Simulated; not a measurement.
# ZnS (P6_3mc): from the listed cell to zero pressure, part 3 of 3

Aim: the volume at which the pressure of ZnS (P6_3mc) vanishes.

DFT r²SCAN, scalar-relativistic, plane waves, PAW. The steps go on from the part before.

## Step 5: Volume adjusted, run 4

input.yaml

```yaml
crystal:
  lattice:
    - [3.8078866837, 0.0, 0.0]
    - [-1.9039433418, 3.2977266028, 0.0]
    - [0.0, 0.0, 6.2403249423]
  atoms:
    - { symbol: Zn, position: [0.3333333333, 0.6666666667, 0.0051961167] }
    - { symbol: Zn, position: [0.6666666667, 0.3333333333, 0.5051961167] }
    - { symbol: S, position: [0.3333333333, 0.6666666667, 0.3798038833] }
    - { symbol: S, position: [0.6666666667, 0.3333333333, 0.8798038833] }
basis:
  ecutwfc: 500
  ecutrho_ratio: 4
kpoints:
  mp_grid: { grid: [6, 6, 4] }
hamiltonian:
  xc: r2scan
scf:
  occupations: { method: gaussian, width: 0.05 }
output:
  forces: true
  stress: true
  eigenvalues: true
relax:
  f_tol: 0.01
  max_steps: 40
  cell: { stress_tol: 0.1, fix: [volume] }
```

Started as:

```
dft run input.yaml --threads 1 --pin off --max-ram 2560MiB --backend cpu --events-out ev --progress --plain --runs-dir out
```

Output:

```text
Warning: RAYON_NUM_THREADS=1 ignored (pool sized by the plan → 1); use --threads N
Engine: dft, x86_64-unknown-linux-gnu
Pseudopotentials: kind: paw
Pseudopotential: Zn, paw, valence charge 12, recommended cutoff 500 eV (meta_gga), Zn.paw
Pseudopotential: S, paw, valence charge 6, recommended cutoff 500 eV (meta_gga), S.paw
Functional definition: r2SCAN
  parameter k0 = 0.174
  parameter k1 = 0.065
  parameter a1 = 4.9479
  exchange = r2scan_x(k0 = k0, k1 = k1, a1 = a1)
  correlation = r2scan_c
Crystal: 4 atoms, lattice volume = 78.362 Å³
Basis set: ecut = 500 eV, 1973 PW (Γ), exchange–correlation on 120×120×192 points (64 copies of the dense FFT grid, shifted against one another)
Bands: 22, of which v1, the nominal top of the filled ones, is band 18 counted from 1 (17 counted from 0)
Symmetry: 12 space group operations
Space group: P63mc (ITA 186), of the structure as read, at distance tolerance 4.3e-5 Å
k-points: 21 of 144 (time reversal used)
Non-local potential: Zn, projectors of the file, l = 0: 2, l = 1: 2, l = 2: 3, l = 3: 1
Non-local potential: S, projectors of the file, l = 0: 2, l = 1: 2, l = 2: 2
PAW form: soft (Blöchl's): semilocal exchange-correlation on the pseudo side does not see the compensation charge
PAW frozen core: Zn, regenerated for the run's functional (the file was generated under x = pbe(κ = 0.804, μ = 0.2195149727645171), c = pbe(β = 0.06672455060314922))
PAW frozen core: S, regenerated for the run's functional (the file was generated under x = pbe(κ = 0.804, μ = 0.2195149727645171), c = pbe(β = 0.06672455060314922))
PAW one-centre angular grid: Zn, 590 points (default); XC on 261 of its mesh's 2673 points in the sphere
PAW one-centre angular grid: S, 302 points (default); XC on 160 Gauss nodes
Initial density: superposition of atomic densities (neutral atoms: chi_scale 0, normalization atom), corrected by the library's trained network
Initial wavefunctions: pseudopotential atomic-orbital guess
Functional: x = r2scan, c = r2scan; τ floored in thin density (d = 2e-4 eV/Å³)
SCF iter   1: F=—  HF=-8466.891331 eV  |F-HF|=—  |Δ(HF+E_count)|=         —  Δρ=1.56e-2  dr2=9.39e-2  dr2_τ=1.34e-2  ethr=1.77e-3  ⟨swp⟩=5.9  Hψ=2216  notcnv=0
preconditioner: auto → Resta (q_TF=auto, 2.397 Å⁻¹)  ε∞=5.8  [insulator: Δε(μ)=2.765 eV  Ē_g=11.458 eV  σ=0.050 eV  W_gap=1.00  n_scr=22 (ndim 8)  ℏωp=25.2 eV  f_vac=0.037  D(μ)=0.00/eV (n_scr^D=0)  ε∞_Penn≈5.8]
SCF iter   2: F=—  HF=-8466.891802 eV  |F-HF|=—  |Δ(HF+E_count)|=   4.71e-4  Δρ=2.41e-3  dr2=2.77e-3  dr2_τ=5.29e-4  ethr=2.61e-4  ⟨swp⟩=2.2  Hψ=1056  notcnv=0
SCF iter   3: F=—  HF=-8466.888487 eV  |F-HF|=—  |Δ(HF+E_count)|=   3.32e-3  Δρ=3.28e-3  dr2=3.92e-3  dr2_τ=2.85e-5  ethr=7.69e-6  ⟨swp⟩=2.0  Hψ=875  notcnv=0
SCF iter   4: F=—  HF=-8466.888185 eV  |F-HF|=—  |Δ(HF+E_count)|=   3.02e-4  Δρ=6.89e-4  dr2=1.98e-4  dr2_τ=6.96e-6  ethr=7.69e-6  ⟨swp⟩=2.0  Hψ=758  notcnv=0
SCF iter   5: F=—  HF=-8466.888220 eV  |F-HF|=—  |Δ(HF+E_count)|=   3.53e-5  Δρ=1.59e-4  dr2=1.54e-5  dr2_τ=4.85e-7  ethr=5.50e-7  ⟨swp⟩=2.0  Hψ=838  notcnv=0
SCF iter   6: F=—  HF=-8466.888229 eV  |F-HF|=—  |Δ(HF+E_count)|=   9.18e-6  Δρ=4.21e-5  dr2=8.91e-7  dr2_τ=5.00e-9  ethr=4.29e-8  ⟨swp⟩=2.0  Hψ=840  notcnv=0
SCF iter   7: F=-8466.888230 eV  HF=-8466.888230 eV  |F-HF|=1.17e-8  |Δ(HF+E_count)|=   4.11e-7  Δρ=5.52e-6  dr2=2.44e-8  dr2_τ=5.47e-10  ethr=2.78e-10  ⟨swp⟩=6.0  Hψ=2379  notcnv=0
SCF 1 converged in 7 iterations: F = -8466.888230 eV  dr2 = 2.44e-8
relax step   1: F+E_penalty+E_count = -8466.88822965 eV  Δ(F+E_penalty+E_count) = +0.000e0 eV  max|allowed force component| = 6.030e-3 eV/Å  Δτ_max = 0.0000 Å  P = -0.002 GPa  Ω = 78.362 Å³  fix = [volume]  reactions: volume -0.002 GPa  (7 SCF iters, dr2 threshold 1.00e-7 eV, accepted)
Initial density: handed on by an earlier stage of this run
Initial wavefunctions: pseudopotential atomic-orbital guess (no wavefunctions were taken with the density)
iter 1 solved again at ethr=1.94e-7 eV; its pass at ethr=3.10e-3 eV (dr2=6.99e-5 eV) is discarded
SCF iter   1: F=—  HF=-8466.888227 eV  |F-HF|=—  |Δ(HF+E_count)|=         —  Δρ=5.31e-6  dr2=2.32e-8  dr2_τ=4.25e-10  ethr=1.94e-7  ⟨swp⟩=3.0  Hψ=3545  notcnv=0
eigensolver tolerance schedule: the retry pair's looser diagonalisation over-reported the residual by 3005.63 of it (diagonalisation noise at 0.23 of the residual, at the tolerance the schedule requests for it); recorded, not acted on — ethr = c·dr2/N_el stays at c = 1.0e-1
preconditioner: auto → Resta (q_TF=auto, 2.397 Å⁻¹)  ε∞=6.0  [insulator: Δε(μ)=2.781 eV  Ē_g=11.276 eV  σ=0.050 eV  W_gap=1.00  n_scr=22 (ndim 8)  ℏωp=25.2 eV  f_vac=0.036  D(μ)=0.00/eV (n_scr^D=0)  ε∞_Penn≈6.0]
SCF iter   2: F=—  HF=-8466.888230 eV  |F-HF|=—  |Δ(HF+E_count)|=   2.55e-6  Δρ=3.65e-6  dr2=1.11e-8  dr2_τ=1.75e-10  ethr=6.46e-11  ⟨swp⟩=3.2  Hψ=1047  notcnv=0
SCF iter   3: F=—  HF=-8466.888230 eV  |F-HF|=—  |Δ(HF+E_count)|=   9.59e-9  Δρ=3.24e-6  dr2=4.17e-9  dr2_τ=1.18e-10  ethr=3.10e-11  ⟨swp⟩=2.0  Hψ=840  notcnv=0
SCF iter   4: F=—  HF=-8466.888230 eV  |F-HF|=—  |Δ(HF+E_count)|=   2.19e-9  Δρ=9.16e-7  dr2=5.80e-10  dr2_τ=3.37e-11  ethr=1.16e-11  ⟨swp⟩=2.0  Hψ=725  notcnv=0
SCF iter   5: F=-8466.888230 eV  HF=-8466.888230 eV  |F-HF|=1.82e-12  |Δ(HF+E_count)|=  2.91e-11  Δρ=3.95e-7  dr2=1.06e-10  dr2_τ=1.30e-12  ethr=1.00e-12  ⟨swp⟩=3.0  Hψ=1992  notcnv=0
SCF 2 converged in 5 iterations: F = -8466.888230 eV  dr2 = 1.06e-10
relax step   2: F+E_penalty+E_count = -8466.88822966 eV  Δ(F+E_penalty+E_count) = -4.153e-9 eV  max|allowed force component| = 6.026e-3 eV/Å  Δτ_max = 0.0000 Å  P = -0.001 GPa  Ω = 78.362 Å³  fix = [volume]  reactions: volume -0.001 GPa  stress off target by 4.49e-2 GPa on what of the cell is left free  SCF on the basis re-selected at this cell (its energy is not comparable with the rows above)  (5 SCF iters)
basis re-selected at this cell: Δ(F+E_penalty+E_count) = -4.153e-9 eV, ΔP = +0.000 GPa vs the last step (what re-selecting the basis moved, of the pressure what is left beyond the Pulay correction that the steps carried, after the strain that the cell walked since its last selection, with what the two solves' SCF thresholds leave and, on support functions, any second-order correction that the steps lacked; it is no measure of the basis error at this ecutwfc). This SCF's stress stands 4.49e-2 GPa from its target on what of the cell is left free (relax.cell.stress_tol is 1.00e-1 GPa) and its largest allowed force component is 6.03e-3 eV/Å (relax.f_tol is 1.00e-2 eV/Å): within both
SCF converged after 5 iterations
Free energy (F): -8466.888230 eV
Harris-Foulkes:  -8466.888230 eV  (|F-HF|=1.82e-12)
Internal energy: -8466.888230 eV  (E = F + TS)
E sigma→0 (E₀):  -8466.888230 eV
Fermi energy:    7.009105 eV
--- Per-component energies (eV) ---
  E_band       = -2.618649
  E_kinetic    = 475.174208
  E_local      = -4090.271989  (includes V_loc(G=0)·N_el)
  E_nonlocal   = 1293.326579
  E_hartree    = 1716.587480
  E_xc         = -431.581218
  E_vxc        = -296.449161  (∫ρ·V_xc dr)
  E_paw        = -4919.950293  (= ΣΔE_a)
  E_vpaw       = -832.231369  (= ΣTr[D̂ρ^β])
  E_aug_tail   = -0.000122  (compensation charges beyond the density's cutoff)
  E_vtau       = 14.658446  (kinetic-family band-sum trace: ∫τ·v_τ [+ j·A + Jᵃ·Aᵃ] dr)
  E_ewald      = -2509.588104
  E_core_change = -0.584771  (= ΣΔE_core)
  E_smearing   = -0.000000  (= −TS)
  E_closure    = 0.000000  (closes the sum)
  Σ components = -8466.888230   (vs F -8466.888230, Δ=0.00e0)
--- Forces (eV/Å), atoms counted from 1 ---
  atom   1  Zn    -0.00000000     0.00000000     0.00602195
  atom   2  Zn     0.00000000    -0.00000000     0.00602195
  atom   3  S     -0.00000000     0.00000000    -0.00603026
  atom   4  S      0.00000000    -0.00000000    -0.00603026
  max |Σ_I F_I| component: 1.66e-5 eV/Å
--- Stress (GPa, compression-positive) ---
       -0.023922       0.000000      -0.000000
        0.000000      -0.023922       0.000000
       -0.000000       0.000000       0.043445
  P = ⅓ Tr σ = -0.0015 GPa (-0.015 kbar)
--- Band table (eV; the first three rows and the last of 21) ---
  k-point 0: bands = ["-8.1328", "-7.1675", "-0.9109", "-0.8978", "-0.8978", "-0.8079", "-0.8079", "-0.4095", "-0.4095", "-0.3316", "-0.3316", "-0.1751", "0.1551", "4.6954", "4.6954", "5.5405", "5.6182", "5.6182", "8.3994", "9.2169", "12.3865", "12.3865"]
  k-point 1: bands = ["-8.0104", "-7.3319", "-0.9155", "-0.8884", "-0.8884", "-0.8251", "-0.8251", "-0.6528", "-0.3953", "-0.3953", "-0.3400", "-0.3400", "1.1527", "4.4697", "4.8211", "4.8211", "5.4723", "5.4723", "9.2683", "9.3789", "12.3585", "12.4774"]
  k-point 2: bands = ["-7.6916", "-7.6916", "-0.8778", "-0.8778", "-0.8605", "-0.8605", "-0.8605", "-0.8605", "-0.3649", "-0.3649", "-0.3649", "-0.3649", "2.7289", "2.7289", "5.1366", "5.1366", "5.1366", "5.1366", "9.7127", "9.7127", "12.8405", "12.8405"]
  k-point 20: bands = ["-6.9144", "-6.9144", "-0.7560", "-0.7560", "-0.7222", "-0.7222", "-0.4929", "-0.4929", "-0.4094", "-0.4094", "-0.0327", "-0.0327", "0.7929", "0.7929", "2.4860", "2.4860", "4.2246", "4.2246", "10.6064", "10.6064", "12.3125", "12.3125"]
--- Relaxed structure (1 steps of the walk, 1 accepted, 1 SCFs on fresh bases) ---
  F+E_penalty+E_count = -8466.88822966 eV   max|allowed force component| = 6.026e-3 eV/Å   (the final SCF, on the basis selected at the relaxed cell)
  cell:  # Å, volume = 78.3621 Å³
    - [3.80788668369037, -2.886751842563241e-11, 0.0]
    - [-1.903943341820185, 3.2977266028227734, 0.0]
    - [0.0, 0.0, 6.2403249423]
  atoms:
    - { symbol: Zn, position: [0.3333333333333333, 0.6666666666666665, 0.0051961167] }
    - { symbol: Zn, position: [0.6666666666666666, 0.33333333333333326, 0.5051961167] }
    - { symbol: S, position: [0.3333333333333333, 0.6666666666666665, 0.3798038833] }
    - { symbol: S, position: [0.6666666666666666, 0.33333333333333326, 0.8798038832999999] }
```

Wall time 34 s (1 thread of Intel Xeon at 2.50GHz (Skylake/Cascade Lake), shared host); peak memory 0.53 GiB.

Step by step:

| step | energy from step 1 (meV/atom) | largest force component (eV/Å) | pressure (GPa) | volume (Å³/atom) |
| --- | --- | --- | --- | --- |
| 1 | 0.0 | 0.006 | 0.00 | 19.591 |
| 2 | 0.0 | 0.006 | 0.00 | 19.591 |

Step 1 is the start. Step 2 repeats the geometry before it on a plane-wave basis chosen anew for the final cell, which leaves the energy as it was. The run keeps the 12 symmetry operations that it found, so it can't reach a distortion that breaks them.

Result: volume 19.591 Å³/atom, pressure 0.00 GPa, gap on the mesh 2.78 eV.

## Step 6: The runs together

| run | functional | volume (Å³/atom) | pressure (GPa) | energy from the first of its functional (meV/atom) | k mesh |
| --- | --- | --- | --- | --- | --- |
| 1 | PBE | 20.189 | -0.01 | 0.0 | 6×6×4 |
| 2 | r2SCAN | 20.189 | -2.21 | 0.0 | 6×6×4 |
| 3 | r2SCAN | 19.892 | -1.16 | -3.1 | 6×6×4 |
| 4 | r2SCAN | 19.591 | 0.00 | -4.2 | 6×6×4 |

The functional changes along the chain: a cheaper one finds the volume first.

## Step 7: What came out

What follows sums up all 3 parts. Changes of volume or cell count from the first structure of part 1.

| quantity | value |
| --- | --- |
| volume | 19.591 Å³/atom |
| pressure | 0.00 GPa |
| conventional cell | a = 3.808 Å, b = 3.808 Å, c = 6.240 Å, α = 90.00°, β = 90.00°, γ = 120.00° |
| gap on the mesh | 2.78 eV |

**Reading.** The volume went from 19.60 to 19.59 Å³/atom (-0.1 %), where 0.00 GPa is left.

The gaps are Kohn-Sham values of a semilocal functional, not quasiparticle or optical gaps. Such gaps usually fall short of the measured ones.
